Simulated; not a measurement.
# HgTe: one candidate structure, part 2 of 3

Aim: relax HgTe from this start, structure listed in a database for this formula (P3_121, No. 152), and see where it ends.

DFT r2SCAN, scalar-relativistic, plane waves, PAW. The steps go on from the part before.

**3. Relaxing cell and atoms**

Input file input.yaml:

```yaml
crystal:
  lattice:
    - [4.6554375016, 0.0, 0.0]
    - [-2.3277187508, 4.0317271421, 0.0]
    - [0.0, 0.0, 10.42318864]
  atoms:
    - { symbol: Hg, position: [0.31614153, 0.31614153, 0.0] }
    - { symbol: Hg, position: [0.0, 0.68385847, 0.66666667] }
    - { symbol: Hg, position: [0.68385847, 0.0, 0.33333333] }
    - { symbol: Te, position: [0.48557095, 0.48557095, 0.5] }
    - { symbol: Te, position: [0.0, 0.51442905, 0.16666667] }
    - { symbol: Te, position: [0.51442905, 0.0, 0.83333333] }
basis:
  ecutwfc: 500
kpoints:
  mp_grid: { grid: [6, 6, 4] }
hamiltonian:
  xc: r2scan
scf:
  occupations: { method: gaussian, width: 0.02 }
output:
  forces: true
  stress: true
  eigenvalues: true
relax:
  adjacent_minimum: "off"
  f_tol: 0.01
  max_steps: 80
  cell: { stress_tol: 0.05 }
```

The run is started by

```console
$ dft run input.yaml --threads 1 --pin off --max-ram 3072MiB --backend cpu --events-out ev --progress --plain --runs-dir out
```

Output:

```text
Warning: RAYON_NUM_THREADS=1 ignored (pool sized by the plan → 1); use --threads N
Engine: dft, x86_64-unknown-linux-gnu
Pseudopotentials: kind: paw
Pseudopotential: Hg, paw, valence charge 20, recommended cutoff 500 eV (meta_gga), Hg.paw
Pseudopotential: Te, paw, valence charge 16, recommended cutoff 500 eV (meta_gga), Te.paw
Functional definition: r2SCAN
  parameter k0 = 0.174
  parameter k1 = 0.065
  parameter a1 = 4.9479
  exchange = r2scan_x(k0 = k0, k1 = k1, a1 = a1)
  correlation = r2scan_c
Crystal: 6 atoms, lattice volume = 195.638 Å³
Basis set: ecut = 500 eV, 4977 PW (Γ), exchange–correlation on 144×144×320 points (64 copies of the dense FFT grid, shifted against one another)
Bands: 65, of which v1, the nominal top of the filled ones, is band 54 counted from 1 (53 counted from 0)
Symmetry: 6 space group operations
Space group: P3121 (ITA 152), of the structure as read, at distance tolerance 5.8e-5 Å
k-points: 24 of 144 (time reversal used)
Non-local potential: Hg, projectors of the file, l = 0: 3, l = 1: 2, l = 2: 2, l = 3: 1
Non-local potential: Te, projectors of the file, l = 0: 2, l = 1: 2, l = 2: 2, l = 3: 2
PAW form: soft (Blöchl's): semilocal exchange-correlation on the pseudo side does not see the compensation charge
PAW frozen core: Hg, regenerated for the run's functional (the file was generated under x = pbe(κ = 0.804, μ = 0.2195149727645171), c = pbe(β = 0.06672455060314922))
PAW frozen core: Te, regenerated for the run's functional (the file was generated under x = pbe(κ = 0.804, μ = 0.2195149727645171), c = pbe(β = 0.06672455060314922))
PAW one-centre angular grid: Hg, 590 points (default); XC on 160 Gauss nodes
PAW one-centre angular grid: Te, 590 points (default); XC on 160 Gauss nodes
Initial density: superposition of atomic densities (neutral atoms: chi_scale 0, normalization atom), corrected by the library's trained network
Initial wavefunctions: pseudopotential atomic-orbital guess
Functional: x = r2scan, c = r2scan; τ floored in thin density (d = 2e-4 eV/Å³)
SCF iter   1: F=—  HF=-62468.920480 eV  |F-HF|=—  |Δ(HF+E_count)|=         —  Δρ=6.35e-3  dr2=5.29e-2  dr2_τ=4.55e-2  ethr=1.77e-3  ⟨swp⟩=7.0  Hψ=6293  notcnv=0  defer=10
preconditioner: auto → Resta (q_TF=auto, 2.471 Å⁻¹)  ε∞=4.3  [insulator: Δε(μ)=0.851 eV  Ē_g=10.664 eV  σ=0.020 eV  W_gap=1.00  n_scr=50 (ndim 8)  ℏωp=19.5 eV  f_vac=0.071  D(μ)=0.00/eV (n_scr^D=0)  ε∞_Penn≈4.3]
SCF iter   2: F=—  HF=-62468.927317 eV  |F-HF|=—  |Δ(HF+E_count)|=   6.84e-3  Δρ=3.03e-3  dr2=8.88e-3  dr2_τ=2.12e-3  ethr=4.89e-5  ⟨swp⟩=2.9  Hψ=2641  notcnv=0  defer=119
SCF iter   3: F=—  HF=-62468.929710 eV  |F-HF|=—  |Δ(HF+E_count)|=   2.39e-3  Δρ=9.33e-4  dr2=1.26e-3  dr2_τ=3.91e-5  ethr=8.22e-6  ⟨swp⟩=2.2  Hψ=2174  notcnv=0  defer=119
SCF iter   4: F=—  HF=-62468.930172 eV  |F-HF|=—  |Δ(HF+E_count)|=   4.62e-4  Δρ=1.42e-4  dr2=2.46e-5  dr2_τ=5.84e-6  ethr=1.16e-6  ⟨swp⟩=2.0  Hψ=2089  notcnv=0  defer=119
SCF iter   5: F=—  HF=-62468.930132 eV  |F-HF|=—  |Δ(HF+E_count)|=   4.00e-5  Δρ=5.29e-5  dr2=4.17e-6  dr2_τ=2.85e-7  ethr=2.28e-8  ⟨swp⟩=2.0  Hψ=2449  notcnv=0  defer=119
SCF iter   6: F=—  HF=-62468.930136 eV  |F-HF|=—  |Δ(HF+E_count)|=   4.46e-6  Δρ=1.14e-5  dr2=2.11e-7  dr2_τ=1.73e-8  ethr=3.86e-9  ⟨swp⟩=3.0  Hψ=3314  notcnv=0  defer=119
SCF iter   7: F=-62468.930136 eV  HF=-62468.930136 eV  |F-HF|=1.06e-8  |Δ(HF+E_count)|=   3.43e-7  Δρ=2.55e-6  dr2=1.34e-8  dr2_τ=7.71e-10  ethr=9.26e-11  ⟨swp⟩=11.2  Hψ=7162  notcnv=0
SCF 1 converged in 7 iterations: F = -62468.930136 eV  dr2 = 1.34e-8
relax step   1: F+E_penalty+E_count = -62468.93013643 eV  Δ(F+E_penalty+E_count) = +0.000e0 eV  max|allowed force component| = 3.247e-2 eV/Å  Δτ_max = 0.0000 Å  P = -0.151 GPa  Ω = 195.638 Å³  (7 SCF iters, dr2 threshold 1.00e-7 eV, accepted)
Crystal: 6 atoms, lattice volume = 194.919 Å³
Basis set: ecut = 500 eV, 4951 PW (Γ), exchange–correlation on 144×144×320 points (64 copies of the dense FFT grid, shifted against one another)
Initial density: handed on by an earlier stage of this run
Initial wavefunctions: those handed on with the density
iter 1 solved again at ethr=5.93e-7 eV; its pass at ethr=3.10e-3 eV (dr2=6.40e-4 eV) is discarded
SCF iter   1: F=—  HF=-62468.898687 eV  |F-HF|=—  |Δ(HF+E_count)|=         —  Δρ=7.83e-4  dr2=7.75e-4  dr2_τ=6.11e-2  ethr=5.93e-7  ⟨swp⟩=3.1  Hψ=7257  notcnv=0
preconditioner: auto → Resta (q_TF=auto, 2.473 Å⁻¹)  ε∞=4.4  [insulator: Δε(μ)=0.920 eV  Ē_g=10.627 eV  σ=0.020 eV  W_gap=1.00  n_scr=50 (ndim 8)  ℏωp=19.5 eV  f_vac=0.072  D(μ)=0.00/eV (n_scr^D=0)  ε∞_Penn≈4.4]
SCF iter   2: F=—  HF=-62468.931129 eV  |F-HF|=—  |Δ(HF+E_count)|=   3.24e-2  Δρ=3.41e-4  dr2=2.41e-4  dr2_τ=4.26e-5  ethr=5.93e-7  ⟨swp⟩=3.0  Hψ=3275  notcnv=0
SCF iter   3: F=—  HF=-62468.931131 eV  |F-HF|=—  |Δ(HF+E_count)|=   2.03e-6  Δρ=2.41e-4  dr2=1.11e-4  dr2_τ=5.30e-6  ethr=2.23e-7  ⟨swp⟩=1.0  Hψ=1561  notcnv=0
SCF iter   4: F=—  HF=-62468.931050 eV  |F-HF|=—  |Δ(HF+E_count)|=   8.13e-5  Δρ=3.51e-5  dr2=2.10e-6  dr2_τ=2.05e-7  ethr=1.02e-7  ⟨swp⟩=2.8  Hψ=2343  notcnv=0
SCF iter   5: F=-62468.931051 eV  HF=-62468.931051 eV  |F-HF|=7.77e-9  |Δ(HF+E_count)|=   1.02e-6  Δρ=9.93e-6  dr2=1.62e-7  dr2_τ=2.74e-8  ethr=1.57e-10  ⟨swp⟩=6.2  Hψ=7646  notcnv=0
SCF 2 converged in 5 iterations: F = -62468.931051 eV  dr2 = 1.62e-7
relax step   2: F+E_penalty+E_count = -62468.93105080 eV  Δ(F+E_penalty+E_count) = -9.144e-4 eV  max|allowed force component| = 1.772e-2 eV/Å  Δτ_max = 0.0105 Å  P = +0.150 GPa  Ω = 194.919 Å³  energy of the carried Pulay correction = +1.560e-4 eV  (5 SCF iters, dr2 threshold 1.70e-7 eV, accepted)
Crystal: 6 atoms, lattice volume = 195.501 Å³
Basis set: ecut = 500 eV, 4975 PW (Γ), exchange–correlation on 144×144×320 points (64 copies of the dense FFT grid, shifted against one another)
iter 1 solved again at ethr=1.14e-7 eV; its pass at ethr=3.10e-3 eV (dr2=1.24e-4 eV) is discarded
SCF iter   1: F=—  HF=-62468.924753 eV  |F-HF|=—  |Δ(HF+E_count)|=         —  Δρ=3.44e-4  dr2=1.38e-4  dr2_τ=1.18e-2  ethr=1.14e-7  ⟨swp⟩=3.0  Hψ=6994  notcnv=0
preconditioner: auto → Resta (q_TF=auto, 2.471 Å⁻¹)  ε∞=4.4  [insulator: Δε(μ)=0.924 eV  Ē_g=10.615 eV  σ=0.020 eV  W_gap=1.00  n_scr=50 (ndim 8)  ℏωp=19.5 eV  f_vac=0.073  D(μ)=0.00/eV (n_scr^D=0)  ε∞_Penn≈4.4]
SCF iter   2: F=—  HF=-62468.931447 eV  |F-HF|=—  |Δ(HF+E_count)|=   6.69e-3  Δρ=1.65e-4  dr2=6.60e-5  dr2_τ=8.52e-6  ethr=1.14e-7  ⟨swp⟩=3.0  Hψ=3279  notcnv=0
SCF iter   3: F=—  HF=-62468.931442 eV  |F-HF|=—  |Δ(HF+E_count)|=   4.74e-6  Δρ=1.22e-4  dr2=3.36e-5  dr2_τ=1.31e-6  ethr=6.11e-8  ⟨swp⟩=1.0  Hψ=1560  notcnv=0
SCF iter   4: F=—  HF=-62468.931361 eV  |F-HF|=—  |Δ(HF+E_count)|=   8.14e-5  Δρ=5.07e-5  dr2=3.15e-6  dr2_τ=3.74e-7  ethr=3.11e-8  ⟨swp⟩=2.0  Hψ=2135  notcnv=0
SCF iter   5: F=—  HF=-62468.931362 eV  |F-HF|=—  |Δ(HF+E_count)|=   1.44e-6  Δρ=2.89e-5  dr2=1.90e-6  dr2_τ=4.11e-8  ethr=2.92e-9  ⟨swp⟩=2.0  Hψ=2712  notcnv=0
SCF iter   6: F=—  HF=-62468.931362 eV  |F-HF|=—  |Δ(HF+E_count)|=   1.89e-7  Δρ=1.66e-5  dr2=6.97e-7  dr2_τ=9.35e-9  ethr=1.76e-9  ⟨swp⟩=1.0  Hψ=1560  notcnv=0
SCF iter   7: F=—  HF=-62468.931362 eV  |F-HF|=—  |Δ(HF+E_count)|=   8.74e-8  Δρ=6.70e-6  dr2=1.24e-7  dr2_τ=1.46e-9  ethr=6.45e-10  ⟨swp⟩=2.4  Hψ=1990  notcnv=0
SCF iter   8: F=-62468.931362 eV  HF=-62468.931362 eV  |F-HF|=6.66e-9  |Δ(HF+E_count)|=   1.62e-8  Δρ=2.37e-6  dr2=1.58e-8  dr2_τ=2.01e-10  ethr=5.88e-11  ⟨swp⟩=4.2  Hψ=4953  notcnv=0
SCF 3 converged in 8 iterations: F = -62468.931362 eV  dr2 = 1.58e-8
relax step   3: F+E_penalty+E_count = -62468.93136218 eV  Δ(F+E_penalty+E_count) = -3.114e-4 eV  max|allowed force component| = 5.127e-3 eV/Å  Δτ_max = 0.0046 Å  P = +0.050 GPa  Ω = 195.501 Å³  energy of the carried Pulay correction = +2.956e-5 eV  (8 SCF iters, dr2 threshold 6.35e-8 eV, accepted)
[... 15 lines left out ...]
relax step   4: F+E_penalty+E_count = -62468.93145012 eV  Δ(F+E_penalty+E_count) = -8.794e-5 eV  max|allowed force component| = 5.129e-3 eV/Å  Δτ_max = 0.0100 Å  P = -0.016 GPa  Ω = 196.398 Å³  energy of the carried Pulay correction = -1.645e-4 eV  (10 SCF iters, dr2 threshold 8.36e-9 eV, accepted)
[... 16 lines left out ...]
relax step   5: F+E_penalty+E_count = -62468.93127165 eV  Δ(F+E_penalty+E_count) = +1.785e-4 eV  max|allowed force component| = 2.164e-2 eV/Å  Δτ_max = 0.0180 Å  P = -0.012 GPa  Ω = 196.571 Å³  energy of the carried Pulay correction = -2.018e-4 eV  (11 SCF iters, rejected (line search))
[... 15 lines left out ...]
relax step   6: F+E_penalty+E_count = -62468.93147488 eV  Δ(F+E_penalty+E_count) = -2.476e-5 eV  max|allowed force component| = 2.191e-3 eV/Å  Δτ_max = 0.0087 Å  P = -0.006 GPa  Ω = 196.628 Å³  energy of the carried Pulay correction = -2.142e-4 eV  (11 SCF iters, accepted)
Initial wavefunctions: pseudopotential atomic-orbital guess (no wavefunctions were taken with the density)
iter 1 solved again at ethr=4.53e-7 eV; its pass at ethr=3.10e-3 eV (dr2=4.89e-4 eV) is discarded
SCF iter   1: F=—  HF=-62468.931421 eV  |F-HF|=—  |Δ(HF+E_count)|=         —  Δρ=1.37e-4  dr2=6.83e-7  dr2_τ=5.18e-7  ethr=4.53e-7  ⟨swp⟩=4.0  Hψ=10423  notcnv=0
eigensolver tolerance schedule: the retry pair's looser diagonalisation over-reported the residual by 715.03 of it (diagonalisation noise at 0.12 of the residual, at the tolerance the schedule requests for it); recorded, not acted on — ethr = c·dr2/N_el stays at c = 1.0e-1
preconditioner: auto → Resta (q_TF=auto, 2.469 Å⁻¹)  ε∞=4.4  [insulator: Δε(μ)=0.961 eV  Ē_g=10.603 eV  σ=0.020 eV  W_gap=1.00  n_scr=50 (ndim 8)  ℏωp=19.5 eV  f_vac=0.075  D(μ)=0.00/eV (n_scr^D=0)  ε∞_Penn≈4.4]
SCF iter   2: F=—  HF=-62468.931645 eV  |F-HF|=—  |Δ(HF+E_count)|=   2.24e-4  Δρ=6.92e-5  dr2=1.73e-7  dr2_τ=3.39e-6  ethr=6.32e-10  ⟨swp⟩=2.8  Hψ=2944  notcnv=0
SCF iter   3: F=—  HF=-62468.931709 eV  |F-HF|=—  |Δ(HF+E_count)|=   6.42e-5  Δρ=1.09e-6  dr2=5.44e-10  dr2_τ=5.86e-10  ethr=1.60e-10  ⟨swp⟩=2.0  Hψ=2208  notcnv=0
SCF iter   4: F=—  HF=-62468.931709 eV  |F-HF|=—  |Δ(HF+E_count)|=   1.19e-8  Δρ=4.11e-7  dr2=1.65e-10  dr2_τ=2.27e-11  ethr=1.00e-12  ⟨swp⟩=7.1  Hψ=6645  notcnv=0
SCF iter   5: F=-62468.931709 eV  HF=-62468.931709 eV  |F-HF|=2.18e-11  |Δ(HF+E_count)|=  7.28e-11  Δρ=6.70e-8  dr2=9.74e-12  dr2_τ=1.77e-12  ethr=1.00e-12  ⟨swp⟩=5.0  Hψ=5051  notcnv=0
SCF 7 converged in 5 iterations: F = -62468.931709 eV  dr2 = 9.74e-12
relax step   7: F+E_penalty+E_count = -62468.93170920 eV  Δ(F+E_penalty+E_count) = -2.343e-4 eV  max|allowed force component| = 2.200e-3 eV/Å  Δτ_max = 0.0000 Å  P = -0.005 GPa  Ω = 196.628 Å³  stress off target by 7.94e-3 GPa  SCF on the basis re-selected at this cell (its energy is not comparable with the rows above)  (5 SCF iters)
basis re-selected at this cell: Δ(F+E_penalty+E_count) = -2.343e-4 eV, ΔP = +0.001 GPa vs the last step (what re-selecting the basis moved, of the pressure what is left beyond the Pulay correction that the steps carried, after the strain that the cell walked since its last selection, with what the two solves' SCF thresholds leave and, on support functions, any second-order correction that the steps lacked; it is no measure of the basis error at this ecutwfc). This SCF's stress stands 7.94e-3 GPa from its target on what of the cell is left free (relax.cell.stress_tol is 5.00e-2 GPa) and its largest allowed force component is 2.20e-3 eV/Å (relax.f_tol is 1.00e-2 eV/Å): within both
SCF converged after 5 iterations
Free energy (F): -62468.931709 eV
Harris-Foulkes:  -62468.931709 eV  (|F-HF|=2.18e-11)
Internal energy: -62468.931709 eV  (E = F + TS)
E sigma→0 (E₀):  -62468.931709 eV
Fermi energy:    9.222541 eV
--- Per-component energies (eV) ---
  E_band       = -2368.756101
  E_kinetic    = 2349.866250
  E_local      = -13504.748926  (includes V_loc(G=0)·N_el)
  E_nonlocal   = -708.487555
  E_hartree    = 6586.387577
  E_xc         = -968.158952
  E_vxc        = -1201.905427  (∫ρ·V_xc dr)
  E_paw        = -43974.370116  (= ΣΔE_a)
  E_vpaw       = -2557.037605  (= ΣTr[D̂ρ^β])
  E_aug_tail   = 0.001076  (compensation charges beyond the density's cutoff)
  E_vtau       = 80.780971  (kinetic-family band-sum trace: ∫τ·v_τ [+ j·A + Jᵃ·Aᵃ] dr)
  E_ewald      = -12249.828847
  E_core_change = 0.407783  (= ΣΔE_core)
  E_smearing   = -0.000000  (= −TS)
  E_closure    = 0.000000  (closes the sum)
  Σ components = -62468.931709   (vs F -62468.931709, Δ=0.00e0)
--- Forces (eV/Å), atoms counted from 1 ---
  atom   1  Hg    -0.00037178    -0.00064395    -0.00000000
  atom   2  Hg    -0.00037178     0.00064395     0.00000000
  atom   3  Hg     0.00074357    -0.00000000    -0.00000000
  atom   4  Te     0.00109978     0.00190488     0.00000000
  atom   5  Te     0.00109978    -0.00190488    -0.00000000
  atom   6  Te    -0.00219956    -0.00000000     0.00000000
  max |Σ_I F_I| component: 1.29e-17 eV/Å
--- Stress (GPa, compression-positive) ---
       -0.007938       0.000000       0.000000
        0.000000      -0.007938       0.000000
        0.000000       0.000000       0.001765
  P = ⅓ Tr σ = -0.0047 GPa (-0.047 kbar)
--- Band table (eV; the first three rows and the last of 24) ---
  k-point 0: bands = ["-108.3584", "-108.3584", "-108.3584", "-56.2877", "-56.2877", "-56.2875", "-56.1519", "-56.1518", "-56.1518", "-56.1432", "-56.1432", "-56.1431", "-28.6345", "-28.6345", "-28.6331", "-28.6255", "-28.6254", "-28.6254", "-28.5245", "-28.5245", "-28.5244", "-28.4797", "-28.4795", "-28.4795", "-28.4646", "-28.4646", "-28.4644", "-3.4689", "-2.5647", "-2.5647", "1.2261", "1.2261", "1.5039", "1.5239", "1.5239", "1.6592", "1.7474", "1.7530", "1.7530", "1.9262", "1.9262", "1.9677", "1.9835", "1.9835", "2.0104", "4.2436", "4.2436", "7.0194", "7.0660", "7.4716", "7.4716", "8.5610", "8.5713", "8.5713", "9.7030", "11.2983", "11.2983", "12.1884", "12.1884", "13.0048", "13.6956", "13.6956", "14.4723", "15.7651", "16.1526"]
  k-point 1: bands = ["-108.3584", "-108.3584", "-108.3584", "-56.2877", "-56.2876", "-56.2876", "-56.1519", "-56.1518", "-56.1518", "-56.1432", "-56.1431", "-56.1431", "-28.6348", "-28.6340", "-28.6332", "-28.6255", "-28.6254", "-28.6254", "-28.5245", "-28.5245", "-28.5244", "-28.4796", "-28.4795", "-28.4794", "-28.4647", "-28.4645", "-28.4644", "-3.4036", "-2.9190", "-2.2422", "0.9846", "1.3728", "1.4757", "1.5395", "1.5849", "1.6784", "1.7052", "1.7447", "1.7732", "1.9222", "1.9399", "1.9564", "1.9678", "2.0015", "2.0141", "3.8864", "4.8491", "6.4331", "7.3372", "7.4302", "7.4940", "8.4831", "8.5294", "8.6880", "9.9938", "11.0431", "11.3278", "11.7883", "12.9098", "13.0573", "13.4146", "14.0367", "14.4001", "15.5744", "15.7784"]
  k-point 2: bands = ["-108.3584", "-108.3584", "-108.3584", "-56.2877", "-56.2876", "-56.2876", "-56.1518", "-56.1518", "-56.1518", "-56.1432", "-56.1431", "-56.1431", "-28.6349", "-28.6336", "-28.6336", "-28.6254", "-28.6254", "-28.6254", "-28.5245", "-28.5244", "-28.5244", "-28.4796", "-28.4796", "-28.4794", "-28.4647", "-28.4645", "-28.4645", "-3.2135", "-3.2135", "-2.1025", "0.8604", "1.4279", "1.4279", "1.5657", "1.6647", "1.6647", "1.6705", "1.7588", "1.7588", "1.9359", "1.9359", "1.9485", "1.9598", "2.0134", "2.0134", "3.7729", "5.6297", "5.6297", "7.4114", "7.4560", "7.4560", "8.4793", "8.4793", "8.7420", "10.5628", "10.5628", "11.2685", "11.7084", "13.1866", "13.1866", "13.8257", "13.8257", "14.2239", "15.4297", "15.4297"]
  k-point 23: bands = ["-108.3584", "-108.3584", "-108.3584", "-56.2878", "-56.2876", "-56.2876", "-56.1519", "-56.1519", "-56.1518", "-56.1431", "-56.1431", "-56.1431", "-28.6354", "-28.6332", "-28.6332", "-28.6254", "-28.6254", "-28.6250", "-28.5242", "-28.5242", "-28.5242", "-28.4795", "-28.4793", "-28.4793", "-28.4648", "-28.4648", "-28.4638", "-2.6531", "-2.6531", "-2.3429", "0.9622", "1.6086", "1.6086", "1.6508", "1.7452", "1.7452", "1.7481", "1.8329", "1.8329", "1.9859", "2.0065", "2.0065", "2.0463", "2.1521", "2.1521", "3.8904", "4.1996", "4.1996", "6.1118", "6.1118", "6.5376", "6.5376", "6.7244", "7.8728", "10.7656", "11.2741", "11.2741", "13.0764", "13.1147", "13.1147", "14.6491", "15.1053", "15.1053", "15.8214", "17.0569"]
--- Relaxed structure (6 steps of the walk, 5 accepted, 1 SCFs on fresh bases) ---
  F+E_penalty+E_count = -62468.93170920 eV   max|allowed force component| = 2.200e-3 eV/Å   (the final SCF, on the basis selected at the relaxed cell)
  cell:  # Å, volume = 196.6280 Å³
    - [4.67609439451911, -3.294900432418177e-33, 3.8168953658045203e-19]
    - [-2.338047197259555, 4.049616536147562, -1.9084476829022888e-19]
    - [8.545753305318746e-19, 3.688522157732611e-33, 10.383605430852665]
  atoms:
    - { symbol: Hg, position: [0.3088729406196278, 0.30887294061962783, -2.0809403944100312e-19] }
    - { symbol: Hg, position: [1.664116176402308e-16, 0.6911270593803723, 0.6666666666666666] }
    - { symbol: Hg, position: [0.691127059380372, -4.4819591135939145e-21, 0.3333333333333333] }
    - { symbol: Te, position: [0.4888566924605424, 0.4888566924605425, 0.5] }
    - { symbol: Te, position: [-3.045901338566973e-20, 0.5111433075394577, 0.16666666666666666] }
    - { symbol: Te, position: [0.5111433075394577, -4.4819591135945524e-21, 0.8333333333333333] }
```

Run time: 5.2 min. Hardware: 1 thread of Intel Xeon Platinum 8488C (Sapphire Rapids), shared host; peak memory 1 GiB.

Step by step:

| step | energy from step 1 (eV/cell) | largest force component (eV/Å) | pressure (GPa) | volume (Å³) |
| --- | --- | --- | --- | --- |
| 1 | 0.0000 | 0.0325 | -0.15 | 195.64 |
| 2 | -0.0009 | 0.0177 | 0.15 | 194.92 |
| 3 | -0.0012 | 0.0051 | 0.05 | 195.50 |
| 4 | -0.0013 | 0.0051 | -0.02 | 196.40 |
| 5 | -0.0011 | 0.0216 | -0.01 | 196.57 |
| 6 | -0.0013 | 0.0022 | -0.01 | 196.63 |
| 7 | -0.0016 | 0.0022 | 0.00 | 196.63 |

Step 1 is the start. Step 7 repeats the geometry before it on a plane-wave basis chosen anew for that cell, so its energy need not be comparable with the rows above. Step 5 was tried and not accepted.

|  | before | after | change |
| --- | --- | --- | --- |
| a (Å) | 4.655 | 4.676 | +0.4 % |
| b (Å) | 4.655 | 4.676 | +0.4 % |
| c (Å) | 10.423 | 10.384 | -0.4 % |
| volume (Å³/atom) | 32.61 | 32.77 | +0.5 % |
| shortest distance (Å) | 2.719 | 2.710 | -0.4 % |
| space group (0.01 Å) | P3_121 | P3_121 | same |

The run keeps the 6 symmetry operations of the start, so it could not have lowered the symmetry.

[end of part 2 of 3]
